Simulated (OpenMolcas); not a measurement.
# Pm³⁺ among point charges: CASSCF levels and susceptibility

How does a field of 8 point charges split the states of Pm³⁺, and what χT follows?

The numbers are computed with OpenMolcas 26.06 (state-averaged CASSCF, spin-orbit coupling by RASSI with atomic mean-field integrals), except any that are marked as measured or tabulated.

**1. The atom as given**

- Species: Pm³⁺ (promethium, Z = 61, 58 electrons)
- Basis: ANO-RCC-VDZP [7s6p4d2f1g], 68 functions
- Scalar Hamiltonian: DKH2, point nucleus
- Inactive shells: 1s 2s 2p 3s 3p 3d 4s 4p 4d 5s 5p
- Active space: 4 electrons in 7 orbitals (4f)
- Some configurations of this space: 4f⁴
- Orbitals: optimised for the highest spin of each parity, averaged over all roots

The outer shells:

4f4
```
4f [↑ ][↑ ][↑ ][↑ ][  ][  ][  ]
```

The ion sits among 8 point charges of -2 e arranged as a square antiprism (D4d), 2.67 Å from the ion, with a polar angle of 54.4° against the regular 57.3°.

Each step is its own input file, run in one work folder so that later steps find the files of earlier ones. Labels, J, g values, rates, χT and fits are worked out afterwards by a script from the matrices that RASSI stores.

**2. GATEWAY and SEWARD: basis and integrals**

a.inp reads:

```
&GATEWAY
Coord
1

Pm 0.0 0.0 0.0
Basis=ANO-RCC-VDZP
Group=NoSym
NoMove
AngMom=0.0 0.0 0.0
AMFI
XField
8 Angstrom 0
2.006600 0.831161 1.552942 -2.000000
-0.831161 2.006600 1.552942 -2.000000
-2.006600 -0.831161 1.552942 -2.000000
0.831161 -2.006600 1.552942 -2.000000
2.006600 -0.831161 -1.552942 -2.000000
0.831161 2.006600 -1.552942 -2.000000
-2.006600 0.831161 -1.552942 -2.000000
-0.831161 -2.006600 -1.552942 -2.000000
&SEWARD
```

Launch:

```bash
> OMP_NUM_THREADS=1 MOLCAS_MEM=2252 MOLCAS_PROJECT=a pymolcas a.inp > a.log
```

Output:

```text
Basis set label: PM.ANO-RCC...7S6P4D2F1G.

      Electronic valence basis set:
      ------------------
      Associated Effective Charge  61.000000 au
      Associated Actual Charge     61.000000 au
      Nuclear Model: Point charge

      Shell  nPrim  nBasis  Cartesian Spherical Contaminant
         s      25       7        X
         p      22       6        X
         d      15       4                 X
         f      11       2                 X
         g       4       1                 X
                  Relativistic Douglas-Kroll-Hess integrals:
                    - DKH order of Hamiltonian: 2
                    - DKH order of Properties : 0
                  Atomic mean-field integrals
```

**3. Reference wave functions, quintets, 35 roots**

a.inp reads:

```
&RASSCF
FileOrb=start.orb
Symmetry=1
Spin=5
nActEl=4 0 0
Inactive=27
Ras2=7
CIRoot=35 35 1
SDav=35
CIMx=300
Iter=120 100
PrWF=0.3
OrbListing=Nothing
MaxOrb=0
>>> COPY $Project.JobIph JOB001
```

Launch:

```bash
> OMP_NUM_THREADS=1 MOLCAS_MEM=2252 MOLCAS_PROJECT=a pymolcas a.inp > a.log
```

start.orb holds the contracted functions of the basis, ordered by shell, or the orbitals of the step before.

Output, cut to the lines that bear on the results:

```text
[...]
      Number of active orbitals                  7
[...]
      Spin quantum number                      2.0
[...]
      Active orbitals                            7
[...]
      Number of CSFs                            35
      Number of root(s) required                35
[...]
      Convergence after  9 iterations
[...]
      Natural orbitals and occupation numbers for root  1
      sym 1:   0.838688   0.331266   0.838688   0.214453   0.722819   0.331266   0.722819
      Natural orbitals and occupation numbers for root  2
      sym 1:   0.964569   0.588007   0.615246   0.230142   0.769858   0.420185   0.411993
      Natural orbitals and occupation numbers for root  3
      sym 1:   0.420185   0.230142   0.769858   0.411993   0.615246   0.588007   0.964569
::    RASSCF root number  1 Total energy: -10020.41290054
::    RASSCF root number  2 Total energy: -10020.41277597
::    RASSCF root number  3 Total energy: -10020.41277597
[...]
::    RASSCF root number 27 Total energy: -10020.30344300
::    RASSCF root number 28 Total energy: -10020.30326686
::    RASSCF root number 29 Total energy: -10020.30326666
::    RASSCF root number 30 Total energy: -10020.30315303
```

**4. CASSCF: triplets, 162 roots**

a.inp reads:

```
&RASSCF
FileOrb=start.orb
Symmetry=1
Spin=3
nActEl=4 0 0
Inactive=27
Ras2=7
CIRoot=162 162 1
SDav=210
CIMx=300
Iter=120 100
PrWF=0.3
OrbListing=Nothing
MaxOrb=0
CIOnly
>>> COPY $Project.JobIph JOB002
```

Launch:

```bash
> OMP_NUM_THREADS=1 MOLCAS_MEM=2252 MOLCAS_PROJECT=a pymolcas a.inp > a.log
```

Output, cut to the lines that bear on the results:

```text
[...]
      Number of active orbitals                  7
[...]
      Spin quantum number                      1.0
[...]
      Active orbitals                            7
[...]
      Number of CSFs                           210
      Number of root(s) required               162
[...]
      Natural orbitals and occupation numbers for root  1
      sym 1:   0.582207   0.560927   0.569592   0.574092   0.570050   0.560928   0.582205
      Natural orbitals and occupation numbers for root  2
      sym 1:   0.582205   0.560927   0.570050   0.574092   0.569592   0.560928   0.582207
      Natural orbitals and occupation numbers for root  3
      sym 1:   0.569087   0.571622   0.555860   0.606864   0.555860   0.571622   0.569087
::    RASSCF root number  1 Total energy: -10020.33002385
::    RASSCF root number  2 Total energy: -10020.33002385
::    RASSCF root number  3 Total energy: -10020.32999363
[...]
::    RASSCF root number 27 Total energy: -10020.29872545
::    RASSCF root number 28 Total energy: -10020.29855623
::    RASSCF root number 29 Total energy: -10020.29855623
::    RASSCF root number 30 Total energy: -10020.29832673
```

CIOnly: the orbitals of an earlier block are kept, and only the CI is solved.

**5. Reference wave functions, singlets, 162 roots**

a.inp reads:

```
&RASSCF
FileOrb=start.orb
Symmetry=1
Spin=1
nActEl=4 0 0
Inactive=27
Ras2=7
CIRoot=162 162 1
SDav=196
CIMx=300
Iter=120 100
PrWF=0.3
OrbListing=Nothing
MaxOrb=0
CIOnly
>>> COPY $Project.JobIph JOB003
```

Output, cut to the lines that bear on the results:

```text
[...]
      Number of active orbitals                  7
[...]
      Spin quantum number                      0.0
[...]
      Active orbitals                            7
[...]
      Number of CSFs                           196
      Number of root(s) required               162
[...]
      Natural orbitals and occupation numbers for root  1
      sym 1:   0.783748   0.499906   0.648943   0.134806   0.648943   0.499906   0.783748
      Natural orbitals and occupation numbers for root  2
      sym 1:   0.783749   0.499906   0.648943   0.134805   0.648943   0.499906   0.783749
      Natural orbitals and occupation numbers for root  3
      sym 1:   0.552225   0.456554   0.848350   0.285741   0.848350   0.456554   0.552225
::    RASSCF root number  1 Total energy: -10020.27973151
::    RASSCF root number  2 Total energy: -10020.27973151
::    RASSCF root number  3 Total energy: -10020.27949143
[...]
::    RASSCF root number 27 Total energy: -10020.25335360
::    RASSCF root number 28 Total energy: -10020.25239992
::    RASSCF root number 29 Total energy: -10020.25239992
::    RASSCF root number 30 Total energy: -10020.25182023
```

CIOnly: the orbitals of an earlier block are kept, and only the CI is solved.

**6. State interaction with spin-orbit coupling**

a.inp reads:

```
&RASSI
NrOfJobIphs=3 32 106 31
1 2 3 4 5 6 7 8 9 10 11 12 13 14 15 16 17 18 19 20 21 22 23 24 25 26 27
28 29 30 31 32
1 2 3 4 5 6 7 8 9 10 11 12 13 14 15 16 17 18 19 20 21 22 23 24 25 26 27
28 29 30 31 32 33 34 35 36 37 38 39 40 41 42 43 44 45 46 47 48 49 50 51
52 53 54 55 56 57 58 59 60 61 62 63 64 65 66 67 68 69 70 71 72 73 74 75
76 77 78 79 80 81 82 83 84 85 86 87 88 89 90 91 92 93 94 95 96 97 98 99
100 101 102 103 104 105 106
1 2 3 4 5 6 7 8 9 10 11 12 13 14 15 16 17 18 19 20 21 22 23 24 25 26 27
28 29 30 31
IphNames
JOB001
JOB002
JOB003
EJob
SpinOrbit
DIPRint=1.0
SOCoupling=1000.0
Subsets=2
Property=9
'ANGMOM' 1 'ANGMOM' 2 'ANGMOM' 3 'MLTPL  1' 1 'MLTPL  1' 2 'MLTPL  1' 3
'AMFI' 1 'AMFI' 2 'AMFI' 3
SOProperty=3
'ANGMOM' 1 'ANGMOM' 2 'ANGMOM' 3
```

Launch:

```bash
> OMP_NUM_THREADS=1 MOLCAS_MEM=2252 MOLCAS_PROJECT=a pymolcas a.inp > a.log
```

Output, cut to the lines that bear on the results:

```text
SPIN-FREE ENERGIES:
  (Shifted by EMIN (a.u.) =     -10020.4129005367)
 SF State       Relative EMIN(au)   Rel lowest level(eV)    D:o, cm**(-1)      L_eff
     1             0.0000000000        0.0000000000              0.0000         6.0
     2             0.0001245681        0.0033896715             27.3395         6.0
     3             0.0001245681        0.0033896715             27.3395         6.0
     4             0.0001882604        0.0051228263             41.3184         6.0
     5             0.0001882604        0.0051228263             41.3184         6.0
     6             0.0004324794        0.0117683629             94.9182         6.0
     7             0.0004324794        0.0117683629             94.9182         6.0
     8             0.0006766147        0.0184116241            148.4998         6.0
     9             0.0006766147        0.0184116241            148.4998         6.0
    10             0.0007537638        0.0205109581            165.4320         6.0
[...]
Eigenvalues of complex Hamiltonian:
   -----------------------------------
  (Shifted by EMIN (a.u.) =     -10020.4129005367)
 SO State       Relative EMIN(au)   Rel lowest level(eV)    D:o, cm**(-1)     J-value
     1            -0.0197095929        0.0000000000              0.0000         4.0
     2            -0.0195499127        0.0043451193             35.0458         3.9
     3            -0.0195499127        0.0043451193             35.0458         3.9
     4            -0.0195073842        0.0055023790             44.3797         1.6
     5            -0.0195073206        0.0055041097             44.3936         1.6
     6            -0.0192188163        0.0133547133            107.7130         3.5
     7            -0.0192188163        0.0133547126            107.7130         3.5
     8            -0.0191035692        0.0164907447            133.0068         2.9
     9            -0.0191035692        0.0164907447            133.0068         2.9
    10            -0.0123544475        0.2001437034           1614.2678         5.0
    11            -0.0123132424        0.2012649494           1623.3113         4.9
[...]
```

These steps: 65 s of run time, 1 thread of Arm Neoverse V2, shared host.

States without spin-orbit coupling:

```
  state  degeneracy  E (cm-1)  free-ion L (%)
quintet           1         0         I (100)
quintet           2        27         I (100)
quintet           2        41         I (100)
quintet           2        95         I (100)
quintet           2       148         I (100)
quintet           2       165         I (100)
quintet           2       194         I (100)
quintet           1     15207         F (100)
quintet           2     15215         F (100)
quintet           2     15265         F (100)
quintet           1     15274         S (100)
quintet           2     15394         F (100)
triplet           2     18189         K (100)
triplet           2     18196         K (100)
triplet           2     18197         K (100)
triplet           2     18209         K (100)
triplet           2     18222         K (100)
triplet           4     18232         K (100)
triplet           1     18234         K (100)
triplet           1     23126         H (100)
triplet           2     23166         H (100)
triplet           2     23175         H (100)
triplet           2     23267         H (100)
triplet           2     23372         H (100)
```

With spin-orbit coupling:

```json
{"E (cm-1)": "0.0", "Degeneracy": "1", "2S+1": "5", "J": "4.00", "abs mJ (%)": "0 (100)", "g": ""}
{"E (cm-1)": "35.0", "Degeneracy": "2", "2S+1": "5", "J": "4.00", "abs mJ (%)": "1 (100)", "g": "0.00 0.00 1.35"}
{"E (cm-1)": "44.4", "Degeneracy": "2", "2S+1": "5", "J": "4.00", "abs mJ (%)": "4 (100)", "g": "0.00 0.00 4.74"}
{"E (cm-1)": "107.7", "Degeneracy": "2", "2S+1": "5", "J": "4.00", "abs mJ (%)": "2 (100)", "g": "0.00 0.00 2.56"}
{"E (cm-1)": "133.0", "Degeneracy": "2", "2S+1": "5", "J": "4.00", "abs mJ (%)": "3 (100)", "g": "0.00 0.00 3.62"}
{"E (cm-1)": "1614", "Degeneracy": "1", "2S+1": "5", "J": "5.00", "abs mJ (%)": "0 (100)", "g": ""}
{"E (cm-1)": "1623", "Degeneracy": "2", "2S+1": "5", "J": "5.00", "abs mJ (%)": "1 (100)", "g": "0.00 0.00 1.78"}
{"E (cm-1)": "1632", "Degeneracy": "2", "2S+1": "5", "J": "5.00", "abs mJ (%)": "5 (100)", "g": "0.00 0.00 8.93"}
{"E (cm-1)": "1646", "Degeneracy": "2", "2S+1": "5", "J": "5.00", "abs mJ (%)": "2 (100)", "g": "0.00 0.00 3.61"}
{"E (cm-1)": "1673", "Degeneracy": "2", "2S+1": "5", "J": "5.00", "abs mJ (%)": "3 (100)", "g": "0.00 0.00 5.49"}
{"E (cm-1)": "1686", "Degeneracy": "2", "2S+1": "5", "J": "5.00", "abs mJ (%)": "4 (100)", "g": "0.00 0.00 7.26"}
{"E (cm-1)": "3369", "Degeneracy": "1", "2S+1": "5", "J": "6.00", "abs mJ (%)": "0 (100)", "g": ""}
{"E (cm-1)": "3374", "Degeneracy": "2", "2S+1": "5", "J": "6.00", "abs mJ (%)": "1 (100)", "g": "0.00 0.00 2.11"}
{"E (cm-1)": "3381", "Degeneracy": "2", "2S+1": "5", "J": "6.00", "abs mJ (%)": "6 (100)", "g": "0.00 0.00 12.79"}
{"E (cm-1)": "3390", "Degeneracy": "2", "2S+1": "5", "J": "6.00", "abs mJ (%)": "2 (100)", "g": "0.00 0.00 4.26"}
{"E (cm-1)": "3412", "Degeneracy": "2", "2S+1": "5", "J": "6.00", "abs mJ (%)": "3 (100)", "g": "0.00 0.00 6.45"}
{"E (cm-1)": "3432", "Degeneracy": "2", "2S+1": "5", "J": "6.00", "abs mJ (%)": "4 (100)", "g": "0.00 0.00 8.63"}
{"E (cm-1)": "3433", "Degeneracy": "2", "2S+1": "5", "J": "6.00", "abs mJ (%)": "5 (100)", "g": "0.00 0.00 10.75"}
{"E (cm-1)": "5228", "Degeneracy": "1", "2S+1": "5", "J": "7.00", "abs mJ (%)": "0 (100)", "g": ""}
{"E (cm-1)": "5235", "Degeneracy": "2", "2S+1": "5", "J": "7.00", "abs mJ (%)": "1 (100)", "g": "0.00 0.00 2.32"}
{"E (cm-1)": "5241", "Degeneracy": "2", "2S+1": "5", "J": "7.00", "abs mJ (%)": "7 (100)", "g": "0.00 0.00 16.44"}
{"E (cm-1)": "5256", "Degeneracy": "2", "2S+1": "5", "J": "7.00", "abs mJ (%)": "2 (100)", "g": "0.00 0.00 4.66"}
{"E (cm-1)": "5284", "Degeneracy": "2", "2S+1": "5", "J": "7.00", "abs mJ (%)": "3 (100)", "g": "0.00 0.00 7.03"}
{"E (cm-1)": "5303", "Degeneracy": "2", "2S+1": "5", "J": "7.00", "abs mJ (%)": "6 (100)", "g": "0.00 0.00 14.15"}
```

The table of states holds 24 of 91 computed; the rest, higher up, is left out. Principal g values are given for doublets only; a zero marks a field direction without first-order Zeeman splitting.

Powder χT (cm³ K/mol): 0.07 at 2 K, 0.18 at 5 K, 0.35 at 10 K, 0.60 at 20 K, 0.82 at 50 K, 0.90 at 100 K, 0.94 at 150 K, 0.96 at 200 K, 0.98 at 250 K, 1.00 at 300 K.

Stevens parameters of the J = 4 multiplet, 133 cm⁻¹ wide (cm⁻¹): B20 = 5.169e-01, B40 = -5.064e-02, B60 = 2.575e-04.

Orbitals of the lowest block (energies include the constant potential of the surroundings):

```
shell     space  energy (hartree)  mean occupation  ⟨r²⟩ (bohr²)
   1s  inactive        -1664.7904            2.000      0.000698
   2s  inactive         -273.3372            2.000        0.0115
   2p  inactive         -244.1229            6.000       0.00920
   3s  inactive          -59.8579            2.000        0.0769
   3p  inactive          -50.4300            6.000        0.0769
   3d  inactive          -37.2855           10.000        0.0653
   4s  inactive          -11.0861            2.000         0.396
   4p  inactive           -7.8738            6.000         0.445
   4d  inactive           -3.1636           10.000         0.547
   4f      RAS2                              4.000          1.01
   5s  inactive            0.2415            2.000          2.34
   5p  inactive            1.1456            6.000          3.00
```

**7. Outcome**

| quantity | value |
| --- | --- |
| method | CASSCF |
| spin-free ground state | quintet, 1-fold in its orbital part |
| first state of the same spin within the active space | quintet at 27.3 cm⁻¹ |
| lowest level | 1-fold |
| next level | 35.0 cm⁻¹ |
| χT at 300 K | 1.00 cm³ K/mol |
| effective moment at 300 K | 2.82 μB |

What this shows: The spin-free ground state (quintet) comes to 100 % from free-ion I terms and keeps the highest spin of the shell. The triplets, singlets rest on orbitals optimised for another spin in at least one step, which raises them against the optimised states. Not all states of the active space went into the spin-orbit step. High states of lower spin are left out of the spin-orbit mixing, and CASSCF puts spin-flip levels too high. Point charges carry no covalency, so the field is a model and not that of real ligands.
